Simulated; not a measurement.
Geometry optimisation, DFT r2SCAN, scalar-relativistic, plane waves, PAW.

Input:

```yaml
crystal:
  lattice:
    - [6.5737, 0.0, 0.0]
    - [0.0, 6.5737, 0.0]
    - [0.0, 0.0, 5.9638]
  atoms:
    - { symbol: Zr, position: [0.0, 0.5, 0.25] }
    - { symbol: Zr, position: [0.0, 0.0, 0.0] }
    - { symbol: Si, position: [0.0, 0.0, 0.5] }
    - { symbol: Si, position: [0.5, 0.0, 0.25] }
    - { symbol: O, position: [0.5, 0.3154, 0.8204] }
    - { symbol: O, position: [0.6846, 0.0, 0.0704] }
    - { symbol: O, position: [0.0, 0.1846, 0.3204] }
    - { symbol: O, position: [0.3154, 0.0, 0.0704] }
    - { symbol: O, position: [0.5, 0.1846, 0.4296] }
    - { symbol: "N", position: [-0.1846, 0.0, 0.6796], spin: 1.0 }
    - { symbol: O, position: [0.5, 0.8154, 0.4296] }
    - { symbol: O, position: [0.3154, 0.5, 0.1796] }
    - { symbol: Zr, position: [0.5, 0.0, 0.75] }
    - { symbol: Zr, position: [0.5, 0.5, 0.5] }
    - { symbol: Si, position: [0.5, 0.5, 0.0] }
    - { symbol: Si, position: [0.0, 0.5, 0.75] }
    - { symbol: O, position: [0.0, 0.8154, 0.3204] }
    - { symbol: O, position: [0.1846, 0.5, 0.5704] }
    - { symbol: O, position: [0.5, 0.6846, 0.8204] }
    - { symbol: O, position: [0.8154, 0.5, 0.5704] }
    - { symbol: O, position: [0.0, 0.6846, 0.9296] }
    - { symbol: O, position: [0.6846, 0.5, 0.1796] }
    - { symbol: O, position: [0.0, 0.3154, 0.9296] }
magnetization:
  spin_polarized: true
total_charge: -2
basis:
  ecutwfc: 500.0
kpoints:
  mp_grid: { grid: [2, 2, 2] }
hamiltonian:
  xc: r2scan
  pseudopotentials: { kind: paw, paw: { folder: soft_1 } }
scf:
  occupations: { method: gaussian, width: 0.02 }
  lower_state_search: "off"
relax:
  f_tol: 0.03
  max_steps: 60
  adjacent_minimum: "off"
```

Run as:

```bash
$ dft run input.yaml --threads 4 --pin off --max-ram 10240MiB --backend cpu --events-out ev --progress --plain --runs-dir out
```

Q: Where does it end, and by what steps?

A: It converged. Limits of this set-up: coarse k mesh, a small cell, in which the defect meets its images, a typed lattice constant that wasn't relaxed here, charged cell in a uniform background, uncorrected. After 6 steps the energy has fallen by 0.635 eV; Si3 moved furthest, 0.20 Å.

```csv
step,energy less start (eV),largest force component (eV/Å),accepted
0,0.0000,2.595,yes
1,-0.4694,1.658,yes
2,-0.6056,0.588,yes
3,-0.5838,0.591,no
4,-0.6337,0.096,yes
5,-0.6353,0.061,yes
6,-0.6354,0.025,yes
```

```xyz
23
Lattice="6.5737 0.0000 0.0000 0.0000 6.5737 0.0000 0.0000 0.0000 5.9638" Properties=species:S:1:pos:R:3
Zr 0.016 3.287 1.522
Zr -0.066 0.000 -0.066
Si 0.168 0.000 3.100
Si 3.194 0.000 1.452
O 3.284 2.079 4.903
O 4.466 0.000 0.485
O 0.072 1.225 1.937
O 2.044 0.000 0.312
O 3.177 1.216 2.507
N -1.215 0.000 4.066
O 3.177 5.357 2.507
O 2.084 3.287 1.051
Zr 3.346 0.000 4.410
Zr 3.279 3.287 2.982
Si 3.297 3.287 -0.006
Si -0.003 3.287 4.488
O 0.072 5.348 1.937
O 1.207 3.287 3.434
O 3.284 4.495 4.903
O 5.365 3.287 3.427
O 0.020 4.473 5.573
O 4.514 3.287 1.054
O 0.020 2.100 5.573
```

Whether the end is a true minimum wasn't checked by a vibrational analysis.

Run time: 3.8 min on 4 threads of AMD EPYC 7R43 64-Core Processor (Zen 3) (shared host), peak memory 1.5 GiB.
